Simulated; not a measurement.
# C2H4SSi: one molecule under many settings, part 2 of 2

Gaussian basis; the settings change from run to run. The steps go on from the part before.

## 7. B97/cc-pVDZ

Set apart from the defaults: relativity set to scalar, high accuracy.

in.yaml reads:

```yaml
crystal:
  periodic: [false, false, false]
  atoms:
    - {symbol: S, position_ang: [-1.808261, 1.210384, 1.386895]}
    - {symbol: C, position_ang: [-0.752554, 0.497822, 0.423027]}
    - {symbol: C, position_ang: [0.721596, 0.543562, 0.197937]}
    - {symbol: Si, position_ang: [-0.140388, -0.934557, -0.570513]}
    - {symbol: H, position_ang: [1.024551, 1.254117, -0.575560]}
    - {symbol: H, position_ang: [1.372073, 0.585126, 1.068968]}
    - {symbol: H, position_ang: [-0.216790, -0.942751, -2.047135]}
    - {symbol: H, position_ang: [-0.108127, -2.270804, 0.060580]}
basis:
  gaussian: {orbitals: cc-pVDZ}
hamiltonian: {xc: {name: B97}, pseudopotentials: {relativity: scalar}}
accuracy: high
output: {forces: true}
```

On the command line:

```console
> dft run in.yaml --threads 2 --pin off --events-out ev --progress --plain --max-ram 4352MiB
```

The log of the run (excerpt; [...] marks lines left out):

```text
Functional definition: B97
  name "B97"
  cite "Becke, J. Chem. Phys. 107, 8554 (1997) doi:10.1063/1.475007"
[...]
      + integral(e_c_pw_opposite_spin*poly(b97_u_opposite, cos0, cos1, cos2))
1954 factors; integrals over basis functions are off by at most 3.8e-9 eV
[...]
mean field -20888.36928449 eV, -767.6334125598 hartree, gradient 7.8e-8 eV, S^2 0.000000; 0 other end points of the search recorded, 0 dependent functions left out
[...]
reference -20888.36928649 eV, -767.6334126333 hartree; 23, 23 occupied and 61, 61 virtual orbitals, 1954 factors
Total energy: -20888.36928649 eV, -767.6334126333 hartree
Relativity: scalar
Atom 0 at    -1.808261     1.210384     1.386895 Å, force    -0.764766     0.500308     0.681557 eV/Å
Atom 1 at    -0.752554     0.497822     0.423027 Å, force     0.199945    -0.048362    -0.297068 eV/Å
Atom 2 at     0.721596     0.543562     0.197937 Å, force     0.224081     0.150455     0.065807 eV/Å
Atom 3 at    -0.140388    -0.934557    -0.570513 Å, force    -0.046044    -0.675555    -0.402095 eV/Å
Atom 4 at     1.024551     1.254117    -0.575560 Å, force     0.117017     0.246278    -0.253185 eV/Å
Atom 5 at     1.372073     0.585126     1.068968 Å, force     0.260974     0.009500     0.316473 eV/Å
Atom 6 at    -0.216790    -0.942751    -2.047135 Å, force     0.001788    -0.003218    -0.193287 eV/Å
Atom 7 at    -0.108127    -2.270804     0.060580 Å, force     0.007005    -0.179406     0.081799 eV/Å
Dipole moment:     0.377701    -0.221460    -0.271133 e Å
```

It took 16 s on 2 threads of Arm Neoverse V2, shared host.

Largest force 1.140 eV/Å, dipole 2.47 D.

## 8. r2SCAN50/cc-pVTZ

This run has coordinates scaled by 0.96, D3(BJ) with three-body dispersion, relativity set to none, high accuracy.

in.yaml reads:

```yaml
crystal:
  periodic: [false, false, false]
  atoms:
    - {symbol: S, position_ang: [-1.735931, 1.161969, 1.331419]}
    - {symbol: C, position_ang: [-0.722452, 0.477909, 0.406106]}
    - {symbol: C, position_ang: [0.692732, 0.521820, 0.190019]}
    - {symbol: Si, position_ang: [-0.134772, -0.897174, -0.547692]}
    - {symbol: H, position_ang: [0.983569, 1.203952, -0.552538]}
    - {symbol: H, position_ang: [1.317190, 0.561721, 1.026209]}
    - {symbol: H, position_ang: [-0.208118, -0.905041, -1.965249]}
    - {symbol: H, position_ang: [-0.103802, -2.179972, 0.058156]}
basis:
  gaussian: {orbitals: cc-pVTZ}
hamiltonian: {xc: {name: r2SCAN50}, dispersion: d3bjatm, pseudopotentials: {relativity: none}}
accuracy: high
output: {forces: true}
```

Launched as before.

The log of the run (excerpt; [...] marks lines left out):

```text
Functional definition: r2SCAN50
  name "r2SCAN50"
  cite "Bursch, Neugebauer, Ehlert & Grimme, J. Chem. Phys. 156, 134105 (2022) doi:10.1063/5.0086040"
  cite "Furness, Kaplan, Ning, Perdew & Sun, J. Phys. Chem. Lett. 11, 8208 (2020) doi:10.1021/acs.jpclett.0c02405"
  cite "Furness, Kaplan, Ning, Perdew & Sun, J. Phys. Chem. Lett. 11, 9248 (2020) doi:10.1021/acs.jpclett.0c03077"
  parent r2scan
[...]
3155 factors; integrals over basis functions are off by at most 3.6e-9 eV
[...]
mean field -20847.34436792 eV, -766.1257746834 hartree, gradient 3.7e-8 eV, S^2 0.000000; 0 other end points of the search recorded, 0 dependent functions left out
[...]
reference -20847.34436839 eV, -766.1257747007 hartree; 23, 23 occupied and 161, 161 virtual orbitals, 3155 factors
Total energy: -20847.41548918 eV, -766.1283883417 hartree
Atom 0 at    -1.735931     1.161969     1.331419 Å, force    -2.129549     1.444930     1.922796 eV/Å
Atom 1 at    -0.722452     0.477909     0.406106 Å, force    -0.159424    -0.360258    -0.813249 eV/Å
Atom 2 at     0.692732     0.521820     0.190019 Å, force     1.149640     0.077263     0.093446 eV/Å
Atom 3 at    -0.134772    -0.897174    -0.547692 Å, force    -0.014272    -1.124142    -0.726467 eV/Å
Atom 4 at     0.983569     1.203952    -0.552538 Å, force     0.391739     0.870252    -0.936122 eV/Å
Atom 5 at     1.317190     0.561721     1.026209 Å, force     0.817935     0.085822     1.072626 eV/Å
Atom 6 at    -0.208118    -0.905041    -1.965249 Å, force    -0.066994    -0.007622    -1.086524 eV/Å
Atom 7 at    -0.103802    -2.179972     0.058156 Å, force     0.010924    -0.986246     0.473494 eV/Å
Dipole moment:     0.394209    -0.255128    -0.301802 e Å
```

Wall time 25 s (2 threads of Arm Neoverse V2, shared host); peak memory 0.98 GiB.

Largest force 3.212 eV/Å, dipole 2.68 D.

## 9. PBE0/aug-pcseg-2

This run has D3(BJ) dispersion.

in.yaml reads:

```yaml
crystal:
  periodic: [false, false, false]
  atoms:
    - {symbol: S, position_ang: [-1.808261, 1.210384, 1.386895]}
    - {symbol: C, position_ang: [-0.752554, 0.497822, 0.423027]}
    - {symbol: C, position_ang: [0.721596, 0.543562, 0.197937]}
    - {symbol: Si, position_ang: [-0.140388, -0.934557, -0.570513]}
    - {symbol: H, position_ang: [1.024551, 1.254117, -0.575560]}
    - {symbol: H, position_ang: [1.372073, 0.585126, 1.068968]}
    - {symbol: H, position_ang: [-0.216790, -0.942751, -2.047135]}
    - {symbol: H, position_ang: [-0.108127, -2.270804, 0.060580]}
basis:
  gaussian: {orbitals: aug-pcseg-2}
hamiltonian: {xc: {name: PBE0}, dispersion: d3bj}
output: {forces: true}
```

Launched as before.

The log of the run (excerpt; [...] marks lines left out):

```text
Functional definition: PBE0
  name "PBE0"
  cite "Adamo & Barone, J. Chem. Phys. 110, 6158 (1999) doi:10.1063/1.478522"
  cite "Perdew, Burke & Ernzerhof, Phys. Rev. Lett. 77, 3865 (1996) doi:10.1103/PhysRevLett.77.3865"
  parent pbe
[...]
1323 factors; their error is unknown
[...]
mean field -20841.87199091 eV, -765.9246685376 hartree, gradient 4.7e-5 eV, S^2 0.000000; 0 other end points of the search recorded, 0 dependent functions left out
[...]
reference -20841.87204049 eV, -765.9246703599 hartree; 23, 23 occupied and 261, 261 virtual orbitals, 1323 factors
Total energy: -20842.04319834 eV, -765.9309602947 hartree
Atom 0 at    -1.808261     1.210384     1.386895 Å, force    -0.039495     0.027963     0.038600 eV/Å
Atom 1 at    -0.752554     0.497822     0.423027 Å, force     0.065452    -0.029257    -0.047902 eV/Å
Atom 2 at     0.721596     0.543562     0.197937 Å, force     0.002804     0.011892     0.004437 eV/Å
Atom 3 at    -0.140388    -0.934557    -0.570513 Å, force     0.011499    -0.003360    -0.001933 eV/Å
Atom 4 at     1.024551     1.254117    -0.575560 Å, force    -0.012658    -0.020675     0.022777 eV/Å
Atom 5 at     1.372073     0.585126     1.068968 Å, force    -0.022840    -0.002186    -0.026545 eV/Å
Atom 6 at    -0.216790    -0.942751    -2.047135 Å, force    -0.002374     0.006089     0.009205 eV/Å
Atom 7 at    -0.108127    -2.270804     0.060580 Å, force    -0.002388     0.009533     0.001361 eV/Å
Dipole moment:     0.393397    -0.259164    -0.303401 e Å
```

Wall time 8.5 s (2 threads of Arm Neoverse V2, shared host); peak memory 0.88 GiB.

Largest force 0.086 eV/Å, dipole 2.69 D.

## 10. r2SCANh/def2-TZVP

Set apart from the defaults: density fitting with cc-pVTZ-jkfit, D4 dispersion.

Edit in.yaml of step 9 so:

```diff
@@ -12,4 +12,4 @@
 basis:
-  gaussian: {orbitals: aug-pcseg-2}
-hamiltonian: {xc: {name: PBE0}, dispersion: d3bj}
+  gaussian: {orbitals: def2-TZVP, fitting: {mean_field: cc-pVTZ-jkfit}}
+hamiltonian: {xc: {name: r2SCANh}, dispersion: d4}
 output: {forces: true}
```

Same command.

The log of the run (excerpt; [...] marks lines left out):

```text
Functional definition: r2SCANh
  name "r2SCANh"
  cite "Bursch, Neugebauer, Ehlert & Grimme, J. Chem. Phys. 156, 134105 (2022) doi:10.1063/5.0086040"
  cite "Furness, Kaplan, Ning, Perdew & Sun, J. Phys. Chem. Lett. 11, 8208 (2020) doi:10.1021/acs.jpclett.0c02405"
  cite "Furness, Kaplan, Ning, Perdew & Sun, J. Phys. Chem. Lett. 11, 9248 (2020) doi:10.1021/acs.jpclett.0c03077"
  parent r2scan
[...]
520 factors; integrals over basis functions are off by at most 3.5e-1 eV
[...]
mean field -20848.28407437 eV, -766.1603082586 hartree, gradient 3.8e-5 eV, S^2 0.000000; 0 other end points of the search recorded, 0 dependent functions left out
[...]
reference -20848.28408519 eV, -766.1603086561 hartree; 23, 23 occupied and 137, 137 virtual orbitals, 520 factors
Total energy: -20848.33102294 eV, -766.1620335866 hartree
Atom 0 at    -1.808261     1.210384     1.386895 Å, force    -0.052677     0.042145     0.065940 eV/Å
Atom 1 at    -0.752554     0.497822     0.423027 Å, force     0.049639    -0.036615    -0.057431 eV/Å
Atom 2 at     0.721596     0.543562     0.197937 Å, force     0.048150     0.002165     0.001588 eV/Å
Atom 3 at    -0.140388    -0.934557    -0.570513 Å, force    -0.021156    -0.038587    -0.036172 eV/Å
Atom 4 at     1.024551     1.254117    -0.575560 Å, force    -0.011381    -0.033290     0.035917 eV/Å
Atom 5 at     1.372073     0.585126     1.068968 Å, force    -0.034088     0.019571    -0.038734 eV/Å
Atom 6 at    -0.216790    -0.942751    -2.047135 Å, force     0.017000    -0.001453     0.051647 eV/Å
Atom 7 at    -0.108127    -2.270804     0.060580 Å, force     0.004512     0.046064    -0.022755 eV/Å
Dipole moment:     0.402645    -0.241756    -0.292303 e Å
```

Wall time 3.7 s (2 threads of Arm Neoverse V2, shared host).

Largest force 0.094 eV/Å, dipole 2.66 D.

## 11. All runs side by side

| level | charge | multiplicity | geometry | functions | energy (eV) | time |
| --- | --- | --- | --- | --- | --- | --- |
| B2GP-PLYP/pcseg-2 | 0 | 1 | relaxed, point charge | 184 | -20839.817 | 8 s |
| CAM-B3LYP/def2-mTZVPP | 0 | 1 | scaled, point charge | 112 | -20848.310 | 1.6 s |
| B3LYP/def2-SVPD | 0 | 1 | shaken | 123 | -20835.790 | 1.8 s |
| r2SCAN0/def2-SVP | 0 | 1 | relaxed | 84 | -20839.141 | 2.5 s |
| PBE/def2-SVP | 0 | 1 | relaxed | 84 | -20830.870 | 1.1 s |
| B97/cc-pVDZ | 0 | 1 | relaxed | 84 | -20888.369 | 16 s |
| r2SCAN50/cc-pVTZ | 0 | 1 | scaled | 184 | -20847.415 | 25 s |
| PBE0/aug-pcseg-2 | 0 | 1 | relaxed | 284 | -20842.043 | 8.5 s |
| r2SCANh/def2-TZVP | 0 | 1 | relaxed | 160 | -20848.331 | 3.7 s |

## 12. Outcome

This closing draws on all 2 parts.

```
                                         quantity                   value
                                             runs                       9
                                         quickest     PBE/def2-SVP, 1.1 s
                                          slowest  r2SCAN50/cc-pVTZ, 25 s
spread of total energies, same state and geometry                 57.5 eV
                  dipole, same state and geometry          2.22 to 2.69 D
```

In words: r2SCAN50/cc-pVTZ took 23 times as long as PBE/def2-SVP. The jobs differ in tasks and options as well as level. Total energies at one charge and spin differ by 57 eV between levels, so only differences within one level mean anything. Some of these runs are scalar-relativistic and others not, which shifts the totals of all-electron atoms past neon by eV; core potentials, where a basis has them, take the core out of the total altogether. At the PBE0-D4/def2-TZVP geometry and in the same state, runs without warnings or point charges leave forces up to 1.14 eV/Å (B97/cc-pVDZ), against 3.2 eV/Å where the atoms were moved. At that geometry and state the dipole changes by 21 % between the lowest and highest value.
